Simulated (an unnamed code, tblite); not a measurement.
# The cluster Si₂N₄: a ladder of methods and basis sets, part 2 of 2

Aim: run the singlet of the cluster Si₂N₄ at one geometry on many levels, and compare frontier levels, spin and run time.

unnamed code, Gaussian basis; as each input shows. The steps go on from the part before.

## Step 17: PBE-D4/def2-TZVPD

in.yaml reads:

```yaml
crystal:
  periodic: [false, false, false]
  atoms:
    - {symbol: Si, position_ang: [-1.844341, 0.270728, -0.201980]}
    - {symbol: Si, position_ang: [0.630308, -1.764400, -0.073950]}
    - {symbol: N, position_ang: [-0.866634, -1.066216, -0.196949]}
    - {symbol: N, position_ang: [-0.246096, 1.555330, 0.102892]}
    - {symbol: N, position_ang: [0.762473, 0.938083, 0.173292]}
    - {symbol: N, position_ang: [1.564291, 0.066475, 0.196704]}
basis:
  gaussian: {orbitals: def2-TZVPD, initial_orbitals: start.molden}
hamiltonian: {xc: pbe, dispersion: d4}
scf: {omitted_lower_state_checks: [starts]}
output: {orbitals: {seedname: orbitals}}
```

Command:

```bash
$ dft run in.yaml --threads 4 --pin off --events-out ev --progress --plain --max-ram 3916MiB
```

The log of the run:

```text
Functional definition: PBE
  name "PBE"
  cite "Perdew, Burke & Ernzerhof, Phys. Rev. Lett. 77, 3865 (1996) doi:10.1103/PhysRevLett.77.3865"
  parent pbe
  parameter kappa = 0.804
  parameter beta = 0.06672455060314922
  exchange = pbe_x(kappa = kappa, mu = beta*pi^2/3)
  correlation = pbe_c(beta = beta)
these checks for a lower state are left out or cut short: starts
1266 factors; their error is unknown
mean field evaluation 1: about -21702.1179 eV, gradient 1.4e1 eV
mean field evaluation 2: about -21702.3051 eV, gradient 2.7e-1 eV
mean field evaluation 4: about -21702.3006 eV, gradient 2.5e-1 eV
mean field evaluation 8: about -21702.3007 eV, gradient 1.3e-5 eV
mean field -21702.30069165 eV, -797.5448400703 hartree, gradient 1.3e-5 eV, S^2 0.000000; 0 other end points of the search recorded, 0 dependent functions left out
reference -21702.30073537 eV, -797.5448416770 hartree; 28, 28 occupied and 206, 206 virtual orbitals, 1266 factors
Total energy: -21702.57310699 eV, -797.5548511495 hartree
Checks for a lower state left out: starts
```

Wall time 2.9 s (4 threads of Arm Neoverse V1, shared host).

Report: HOMO -6.29 eV, LUMO -3.35 eV.

## Step 18: r2SCAN-D4/def2-TZVPD

in.yaml, as its differences from that of step 17:

```diff
@@ -11,3 +11,3 @@
   gaussian: {orbitals: def2-TZVPD, initial_orbitals: start.molden}
-hamiltonian: {xc: pbe, dispersion: d4}
+hamiltonian: {xc: r2scan, dispersion: d4}
 scf: {omitted_lower_state_checks: [starts]}
```

Same command.

The log of the run:

```text
Functional definition: r2SCAN
  name "r2SCAN"
  cite "Furness, Kaplan, Ning, Perdew & Sun, J. Phys. Chem. Lett. 11, 8208 (2020) doi:10.1021/acs.jpclett.0c02405"
  cite "Furness, Kaplan, Ning, Perdew & Sun, J. Phys. Chem. Lett. 11, 9248 (2020) doi:10.1021/acs.jpclett.0c03077"
  parent r2scan
  parameter k0 = 0.174
  parameter k1 = 0.065
  parameter a1 = 4.9479
  exchange = r2scan_x(k0 = k0, k1 = k1, a1 = a1)
  correlation = r2scan_c
these checks for a lower state are left out or cut short: starts
1266 factors; their error is unknown
mean field evaluation 1: about -21711.6736 eV, gradient 9.8e0 eV
mean field evaluation 2: about -21711.7601 eV, gradient 1.3e-1 eV
mean field evaluation 4: about -21711.7590 eV, gradient 3.1e-4 eV
mean field -21711.75901870 eV, -797.8924271784 hartree, gradient 2.4e-5 eV, S^2 0.000000; 0 other end points of the search recorded, 0 dependent functions left out
reference -21711.75903160 eV, -797.8924276524 hartree; 28, 28 occupied and 206, 206 virtual orbitals, 1266 factors
Total energy: -21711.81853824 eV, -797.8946144812 hartree
Checks for a lower state left out: starts
```

Wall time 5.5 s (4 threads of Arm Neoverse V1, shared host).

From the report: HOMO -6.48 eV, LUMO -3.28 eV.

## Step 19: CCSD(T)/def2-TZVPP

in.yaml, as its differences from that of step 18:

```diff
@@ -10,4 +10,4 @@
 basis:
-  gaussian: {orbitals: def2-TZVPD, initial_orbitals: start.molden}
-hamiltonian: {xc: r2scan, dispersion: d4}
+  gaussian: {orbitals: def2-TZVPP, initial_orbitals: start.molden}
+correlation: {method: ccsd_t}
 scf: {omitted_lower_state_checks: [starts]}
```

The command is unchanged.

The log of the run, cut to the lines that bear on the results:

```text
Functional definition: HF
  name "HF"
  cite "Fock, Z. Phys. 61, 126 (1930) doi:10.1007/BF01340294"
  parent pbe
[...]
1304 factors; integrals over basis functions are off by at most 7.9e-4 eV
[...]
mean field -21651.50446195 eV, -795.6781130600 hartree, gradient 1.5e-6 eV, S^2 0.000000; 0 other end points of the search recorded, 0 dependent functions left out; unrestricted orbitals would lower it
14 core orbitals not correlated: weight in the atoms' cores, before any rotation towards them, 1.000 or more for the frozen orbitals, at most 0.000 for the correlated occupied ones
reference -21651.50446195 eV, -795.6781130600 hartree; 14, 14 occupied and 180, 180 virtual orbitals, 1304 factors
second order -27.91975792 eV of doubles, -0.00000000 eV of singles
cycle   1  -25.70695400 eV  change     2.2e0 eV  update   2.1e-1
[...]
cycle  13  -27.23861722 eV  change    1.1e-5 eV  update   4.2e-6
perturbative correction -1.83221068 eV, -0.0673325007 hartree
Total energy: -21680.57528986 eV, -796.7464462807 hartree
Checks for a lower state left out: starts
```

It took 74 s on 4 threads of Arm Neoverse V1, shared host; peak memory 2.8 GiB.

Hartree-Fock HOMO -9.61 eV, LUMO 0.61 eV; T1 0.021. Doubts: large T1 diagnostic, restricted state is unstable towards broken spin symmetry.

## Step 20: MP2/def2-TZVP

in.yaml, as its differences from that of step 19:

```diff
@@ -10,4 +10,4 @@
 basis:
-  gaussian: {orbitals: def2-TZVPP, initial_orbitals: start.molden}
-correlation: {method: ccsd_t}
+  gaussian: {orbitals: def2-TZVP, initial_orbitals: start.molden}
+correlation: {method: mp2}
 scf: {omitted_lower_state_checks: [starts]}
```

Same command.

The log of the run:

```text
Functional definition: HF
  name "HF"
  cite "Fock, Z. Phys. 61, 126 (1930) doi:10.1007/BF01340294"
  parent pbe
  exchange = exact_x
  correlation = 0
these checks for a lower state are left out or cut short: starts
1242 factors; integrals over basis functions are off by at most 9.1e-4 eV
mean field evaluation 1: about -21649.9538 eV, gradient 3.4e1 eV
mean field evaluation 2: about -21650.9903 eV, gradient 1.3e0 eV
mean field evaluation 4: about -21651.4978 eV, gradient 3.1e-2 eV
mean field evaluation 8: about -21651.4978 eV, gradient 2.3e-6 eV
mean field -21651.49784744 eV, -795.6778699811 hartree, gradient 2.5e-6 eV, S^2 0.000000; 0 other end points of the search recorded, 0 dependent functions left out
14 core orbitals not correlated: weight in the atoms' cores, before any rotation towards them, 1.000 or more for the frozen orbitals, at most 0.000 for the correlated occupied ones
reference -21651.49784744 eV, -795.6778699811 hartree; 14, 14 occupied and 170, 170 virtual orbitals, 1242 factors
second order -27.84921937 eV of doubles, -0.00000000 eV of singles
Total energy: -21679.34706681 eV, -796.7013099162 hartree
Checks for a lower state left out: starts
```

Wall time 2.5 s (4 threads of Arm Neoverse V1, shared host).

Report: Hartree-Fock HOMO -9.60 eV, LUMO 0.61 eV.

## Step 21: RPA/def2-TZVP

in.yaml, as its differences from that of step 20:

```diff
@@ -11,4 +11,4 @@
   gaussian: {orbitals: def2-TZVP, initial_orbitals: start.molden}
-correlation: {method: mp2}
+hamiltonian: {xc: pbe}
+correlation: {method: rpa}
 scf: {omitted_lower_state_checks: [starts]}
-output: {orbitals: {seedname: orbitals}}
```

The command is unchanged.

The log of the run, cut to the lines that bear on the results:

```text
Functional definition: PBE
  name "PBE"
  cite "Perdew, Burke & Ernzerhof, Phys. Rev. Lett. 77, 3865 (1996) doi:10.1103/PhysRevLett.77.3865"
  parent pbe
[...]
1242 factors; integrals over basis functions are off by at most 9.1e-4 eV
[...]
mean field -21702.25530783 eV, -797.5431722458 hartree, gradient 1.6e-6 eV, S^2 0.000000; 0 other end points of the search recorded, 0 dependent functions left out
14 core orbitals not correlated: weight in the atoms' cores, before any rotation towards them, 1.000 or more for the frozen orbitals, at most 0.000 for the correlated occupied ones
reference -21649.49790035 eV, -795.6043732811 hartree; 14, 14 occupied and 170, 170 virtual orbitals, 1242 factors
Total energy: -21691.17651188 eV, -797.1360340042 hartree
Checks for a lower state left out: starts
```

It took 4.3 s on 4 threads of Arm Neoverse V1, shared host.

## Step 22: Levels side by side

| level | functions | HOMO (eV) | LUMO (eV) | gap (eV) | time |
| --- | --- | --- | --- | --- | --- |
| HF/STO-3G | 38 | -6.16 | 5.33 | 11.49 | 0.15 s |
| LDA/def2-TZVP | 198 | -6.39 | -3.50 | 2.88 | 1.1 s |
| PBE-D4/def2-SVP | 92 | -6.20 | -3.29 | 2.91 | 0.8 s |
| PBE-D4/def2-TZVP | 198 | -6.25 | -3.32 | 2.94 | 1.8 s |
| PBE-D4/def2-TZVPD | 234 | -6.29 | -3.35 | 2.94 | 2.9 s |
| r2SCAN-D4/def2-TZVP | 198 | -6.46 | -3.27 | 3.20 | 4.3 s |
| r2SCAN-D4/def2-TZVPD | 234 | -6.48 | -3.28 | 3.20 | 5.5 s |
| B97M-V/def2-TZVP | 198 | -6.51 | -3.12 | 3.39 | 6.5 s |
| B3LYP-D4/def2-TZVP | 198 | -7.10 | -2.68 | 4.43 | 2.5 s |
| PBE0-D4/def2-SVP | 92 | -7.27 | -2.54 | 4.74 | 1.1 s |
| PBE0-D4/def2-TZVP | 198 | -7.30 | -2.54 | 4.76 | 2.7 s |
| PBE0-D4/def2-TZVPD | 234 | -7.32 | -2.56 | 4.76 | 3.8 s |
| HSE06-D4/def2-TZVP | 198 | -6.91 | -2.91 | 3.99 | 2.8 s |
| BHLYP-D4/def2-TZVP | 198 | -8.21 | -1.59 | 6.62 | 2.6 s |
| ωB97M-V/def2-TZVP | 198 | -9.27 | -0.55 | 8.72 | 8 s |

Energy pieces by basis (eV):

| basis | HF | MP2 correlation | CCSD correlation | (T) | total |
| --- | --- | --- | --- | --- | --- |
| def2-TZVPP | -21651.5045 | -27.9198 | -27.2386 | -1.8322 | -21680.5753 |
| def2-TZVP | -21651.4978 | -27.8492 |  |  | -21679.3471 (MP2) |

## Step 23: Binding energy

Free atoms were run apart at each level; binding is atoms less cluster, divided by the number of atoms, without zero-point or spin-orbit terms.

| level | binding an atom (eV) |
| --- | --- |
| HF/STO-3G | 1.027 |
| HF/def2-TZVP | 1.657 |
| HF/def2-TZVPP† | 1.657 |
| LDA/def2-TZVP | 5.098 |
| PBE-D4/def2-SVP | 4.450 |
| PBE-D4/def2-TZVP | 4.440 |
| PBE-D4/def2-TZVPD | 4.444 |
| r2SCAN-D4/def2-TZVP | 4.023 |
| r2SCAN-D4/def2-TZVPD | 4.026 |
| B97M-V/def2-TZVP | 4.069 |
| B3LYP-D4/def2-TZVP | 4.104 |
| PBE0-D4/def2-SVP | 4.046 |
| PBE0-D4/def2-TZVP | 4.059 |
| PBE0-D4/def2-TZVPD | 4.064 |
| HSE06-D4/def2-TZVP | 4.069 |
| BHLYP-D4/def2-TZVP | 3.642 |
| ωB97M-V/def2-TZVP | 4.066 |
| B2PLYP/def2-TZVP | 4.035 |
| RPA/def2-TZVP | 3.642 |
| MP2/def2-TZVP | 4.079 |
| CCSD/def2-TZVPP† | 3.510 |
| CCSD(T)/def2-TZVPP† | 3.752 |

† marks a level with a doubtful state (flagged, unstable or spin-contaminated).

## Step 24: Summary of results

The summary covers parts 1 to 2.

```
                                                 quantity                             value
gap in def2-TZVP, named functionals, smallest and largest  2.88 eV (LDA), 8.72 eV (ωB97M-V)
                   correlation energy, CCSD(T)/def2-TZVPP                         -29.07 eV
                        correlation energy, MP2/def2-TZVP                         -27.85 eV
                binding an atom, functionals in def2-TZVP  3.64 (BHLYP-D4) to 5.10 eV (LDA)
          PBE0 total energy, smallest basis above largest   12.48 eV (def2-SVP, def2-TZVPD)
```

What this shows: Over the named functionals in def2-TZVP the gap runs from 2.88 eV (LDA) to 8.72 eV (ωB97M-V); exact exchange widens it. Notes on CCSD(T)/def2-TZVPP: large T1 diagnostic.

The slowest run with a step of its own, CCSD(T)/def2-TZVPP, took 74 s; the quickest functional in def2-TZVP took 1.1 s (shared host).
